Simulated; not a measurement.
**CH₆ClOSbSi: reading failed and doubtful runs**

Aim: try 3 inputs for CH₆ClOSbSi as typed, read how each ends, and find what has to change.

The runs use an electronic-structure code, Gaussian basis; the settings change from run to run.

1 further run of the same task is left out (for a known fault of the program). Runs told in other sessions of the task aren't counted.

## 1. The relaxed structure

An earlier PBE0-D4 in a triple-zeta def2 set relaxation fixed the geometry. Sb takes a core potential in def2 sets; no spin-orbit term is included.

11 atoms, charge 0, spin multiplicity 1.

Atoms are counted from 1 here; the program's logs count them from 0.

Bond lengths: C1–O2 1.411 Å, C1–H6 1.093 Å, C1–H7 1.098 Å, C1–H8 1.096 Å, O2–Sb3 1.959 Å, Sb3–Si4 2.593 Å, Sb3–Cl5 2.374 Å, Si4–H9 1.487 Å, Si4–H10 1.482 Å, Si4–H11 1.487 Å. Angles: O2–C1–H6 107.8°, O2–C1–H7 112.5°, O2–C1–H8 111.3°, H6–C1–H7 108.2°, H6–C1–H8 108.5°, H7–C1–H8 108.5°, C1–O2–Sb3 118.7°, O2–Sb3–Si4 89.2°, O2–Sb3–Cl5 98.3°, Si4–Sb3–Cl5 92.0°, Sb3–Si4–H9 108.4°, Sb3–Si4–H10 108.1°, Sb3–Si4–H11 109.7°, H9–Si4–H10 110.7°, H9–Si4–H11 109.1°, H10–Si4–H11 110.7°.

## 2. Attempt 1

Contents of in.yaml:

```yaml
crystal:
  periodic: [false, false, false]
  atoms:
    - {symbol: C, position_ang: [-3.419007, 1.416954, 2.189858]}
    - {symbol: O, position_ang: [-1.069670, 0.341615, 1.530704]}
    - {symbol: Sb, position_ang: [-0.893721, -1.860815, -1.439949]}
    - {symbol: Si, position_ang: [3.996480, -1.645135, -1.226772]}
    - {symbol: Cl, position_ang: [-1.052742, 1.311722, -4.608030]}
    - {symbol: H, position_ang: [-3.238670, 2.208609, 4.088122]}
    - {symbol: H, position_ang: [-4.953703, 0.020199, 2.214059]}
    - {symbol: H, position_ang: [-3.940431, 2.942019, 0.890079]}
    - {symbol: H, position_ang: [5.036203, -2.692798, -3.617108]}
    - {symbol: H, position_ang: [4.737950, 1.038324, -0.915324]}
    - {symbol: H, position_ang: [4.920710, -3.188029, 0.933286]}
basis:
  gaussian: {orbitals: STO-3G}
hamiltonian: {xc: {name: PBE0}, pseudopotentials: {relativity: none}}
correlation: {method: rpa}
scf: {lower_state_search: full}
```

Started as:

```bash
$ dft run in.yaml --threads 4 --pin off --events-out ev --progress --plain --max-ram 11315MiB
```

Log, shortened:

```text
Functional definition: PBE0
  name "PBE0"
  cite "Adamo & Barone, J. Chem. Phys. 110, 6158 (1999) doi:10.1063/1.478522"
  cite "Perdew, Burke & Ernzerhof, Phys. Rev. Lett. 77, 3865 (1996) doi:10.1103/PhysRevLett.77.3865"
  parent pbe
[...]
639 factors; integrals over basis functions are off by at most 3.5e-5 eV
[...]
mean field -193411.83417967 eV, -7107.7538068531 hartree, gradient 4.6e-6 eV, S^2 0.000000; 10 other end points of the search recorded, 0 dependent functions left out; unrestricted orbitals would lower it
[...]
unrestricted determinant -193342.54308285 eV, -7105.2074060122 hartree, S^2 7.5018
30 core orbitals not correlated: weight in the atoms' cores, before any rotation towards them, 1.000 or more for the frozen orbitals, at most 0.000 for the correlated occupied ones
reference -193308.83355700 eV, -7103.9686037861 hartree; 21, 21 occupied and 10, 10 virtual orbitals, 639 factors
WARN: the method's energy lies above the unrestricted determinant's, so it is not that of the lowest state
Total energy: -193337.87595308 eV, -7105.0358921564 hartree
```

It took 6.5 s on 4 threads of Intel Xeon Platinum 8488C, shared host.

**Diagnosis.** It ended without an error, which proves nothing about the input. The coordinates are in bohr but typed as ångström. The shortest distance is 2.06 Å (C1–H6), against 1.09 Å in the relaxed molecule. Its energy is no property of the relaxed molecule. Fix: take the coordinates from the file in ångström.

## 3. Attempt 2

Contents of in.yaml:

```yaml
crystal:
  periodic: [false, false, false]
  atoms:
    - {symbol: C, position_ang: [-1.745516, 0.768697, 1.176795]}
    - {symbol: O, position_ang: [-0.614515, 0.178962, 0.877231]}
    - {symbol: Sb, position_ang: [-0.427371, -0.969166, -0.781541]}
    - {symbol: Si, position_ang: [2.140188, -0.840372, -0.659535]}
    - {symbol: Cl, position_ang: [-0.549997, 0.650047, -2.416090]}
    - {symbol: H, position_ang: [-1.732875, 1.140234, 2.165840]}
    - {symbol: H, position_ang: [-2.658360, 0.095583, 1.155998]}
    - {symbol: H, position_ang: [-2.130167, 1.544941, 0.486911]}
    - {symbol: H, position_ang: [2.702548, -1.414824, -1.882572]}
    - {symbol: H, position_ang: [2.457009, 0.548632, -0.531408]}
    - {symbol: H, position_ang: [2.595022, -1.647654, 0.433420]}
basis:
  gaussian: {orbitals: def2-TZVP}
hamiltonian: {xc: {name: PBE1PBE}}
output: {forces: true}
```

Launched as before.

Log:

```text
Error: YAML parse error: error: line 17 column 19: hamiltonian.xc: no functional is named "PBE1PBE"; the names, which are not case-sensitive, are SVWN5, SPW92, PBE, PBE0, PBEsol, revPBE, revPBE0, RPBE, rPW86-PBE, HSE06, wPBEh, LC-wPBE, HISS, HF, BLYP, B3LYP, B3LYP5, BHLYP, CAM-B3LYP, r2SCAN, r2SCANh, r2SCAN0, r2SCAN50, B97, wB97, wB97X, wB97X-V, B97M-V, wB97M-V, B2PLYP, B2GP-PLYP, PBE0-DH, PBE-QIDH
  --> <input>:17:19
   |
15 | basis:
16 |   gaussian: {orbitals: def2-TZVP}
17 | hamiltonian: {xc: {name: PBE1PBE}}
   |                   ^ hamiltonian.xc: no functional is named "PBE1PBE"; the names, which are not case-sensitive, are SVWN5, SPW92, PBE, PBE0, PBEsol, revPBE, revPBE0, RPBE, rPW86-PBE, HSE06, wPBEh, LC-wPBE, HISS, HF, BLYP, B3LYP, B3LYP5, BHLYP, CAM-B3LYP, r2SCAN, r2SCANh, r2SCAN0, r2SCAN50, B97, wB97, wB97X, wB97X-V, B97M-V, wB97M-V, B2PLYP, B2GP-PLYP, PBE0-DH, PBE-QIDH
18 | output: {forces: true}
   |
```

It took 0.05 s on 4 threads of Intel Xeon Platinum 8488C, shared host.

What is wrong: Refused before any calculation. The method's name isn't one that the program takes here. Its coordinates are also moved off the relaxed structure (shortest distance 1.06 Å, against 1.09 Å), and have to be restored too. To mend it, name a functional that the program knows.

## 4. Attempt 3

Contents of in.yaml:

```yaml
crystal:
  periodic: [false, false, false]
  atoms:
    - {symbol: C, position_ang: [-2.118865, 0.643732, 1.318462]}
    - {symbol: O, position_ang: [-0.624210, 0.251057, 0.599045]}
    - {symbol: Sb, position_ang: [-0.672651, -1.120441, -0.518695]}
    - {symbol: Si, position_ang: [1.949333, -1.249030, -0.765988]}
    - {symbol: Cl, position_ang: [-0.549847, 0.673326, -2.455394]}
    - {symbol: H, position_ang: [-1.824835, 1.096384, 1.988883]}
    - {symbol: H, position_ang: [-2.421343, 0.047368, 1.270129]}
    - {symbol: H, position_ang: [-2.061234, 1.456636, 0.473907]}
    - {symbol: H, position_ang: [2.925306, -1.259394, -1.771356]}
    - {symbol: H, position_ang: [2.723295, 0.552601, -0.620817]}
    - {symbol: H, position_ang: [2.943501, -1.578431, 0.438247]}
basis:
  gaussian: {orbitals: def2-SVP}
magnetization: {spin_polarized: true, initial_magnetization: 4}
hamiltonian: {xc: {name: SPW92}}
output: {forces: true}
```

Same command.

Log, shortened:

```text
Functional definition: SPW92
  name "SPW92"
  cite "Dirac, Proc. Camb. Phil. Soc. 26, 376 (1930) doi:10.1017/S0305004100016108"
  cite "Slater, Phys. Rev. 81, 385 (1951) doi:10.1103/PhysRev.81.385"
  cite "Perdew & Wang, Phys. Rev. B 45, 13244 (1992) doi:10.1103/PhysRevB.45.13244"
[...]
1356 factors; their error is unknown
[...]
mean field -29983.19230905 eV, -1101.8619940198 hartree, gradient 4.3e-6 eV, S^2 6.003441; 10 other end points of the search recorded, 0 dependent functions left out
[...]
reference -29983.19234641 eV, -1101.8619953928 hartree; 39, 35 occupied and 81, 85 virtual orbitals, 1356 factors
Total energy: -29983.19234641 eV, -1101.8619953928 hartree
Atom 0 at    -2.118865     0.643732     1.318462 Å, force    24.991219    45.927784   -12.001844 eV/Å
Atom 1 at    -0.624210     0.251057     0.599045 Å, force    -1.354480     5.213379     5.577296 eV/Å
Atom 2 at    -0.672651    -1.120441    -0.518695 Å, force     1.796207    -5.932451    -4.152072 eV/Å
Atom 3 at     1.949333    -1.249030    -0.765988 Å, force    -1.571979    -1.674502     2.184712 eV/Å
Atom 4 at    -0.549847     0.673326    -2.455394 Å, force     0.183882     0.354688    -0.274137 eV/Å
Atom 5 at    -1.824835     1.096384     1.988883 Å, force     5.073703     7.845721    13.742307 eV/Å
Atom 6 at    -2.421343     0.047368     1.270129 Å, force   -27.613883   -51.748555    -3.758848 eV/Å
Atom 7 at    -2.061234     1.456636     0.473907 Å, force    -1.802059    -1.423023     1.217648 eV/Å
Atom 8 at     2.925306    -1.259394    -1.771356 Å, force     1.240717     0.343406    -2.331340 eV/Å
Atom 9 at     2.723295     0.552601    -0.620817 Å, force     0.257930     0.792826     0.031261 eV/Å
Atom 10 at     2.943501    -1.578431     0.438247 Å, force    -1.201258     0.300728    -0.234983 eV/Å
Dipole moment:    -0.261373    -0.061683     0.394842 e Å
```

Run time: 3.3 s. Hardware: 4 threads of Intel Xeon Platinum 8488C, shared host.

What is wrong: The run converged, but a converged run isn't a right one. The spin is set far too high for this molecule. Its coordinates are also moved off the relaxed structure (shortest distance 0.67 Å, against 1.09 Å), and have to be restored too. It asks for 4 unpaired electrons; the ground state has 0. Its energy belongs to an excited spin state, not the ground state. Fix: set initial_magnetization back to that of the ground state.

## 5. Summary

```csv
attempt,level,ended,cause,time
1,RPA/STO-3G,converged,the coordinates are in bohr but typed as ångström,6.5 s
2,PBE1PBE/def2-TZVP,refused,the method's name isn't one that the program takes here,0.05 s
3,SPW92/def2-SVP,converged,the spin is set far too high for this molecule,3.3 s
```

2 converged, 1 refused. A refusal costs next to no computing time. The dangerous case is the input that converges on a wrong geometry, charge, spin, basis or grid: often only a look at the input shows it.
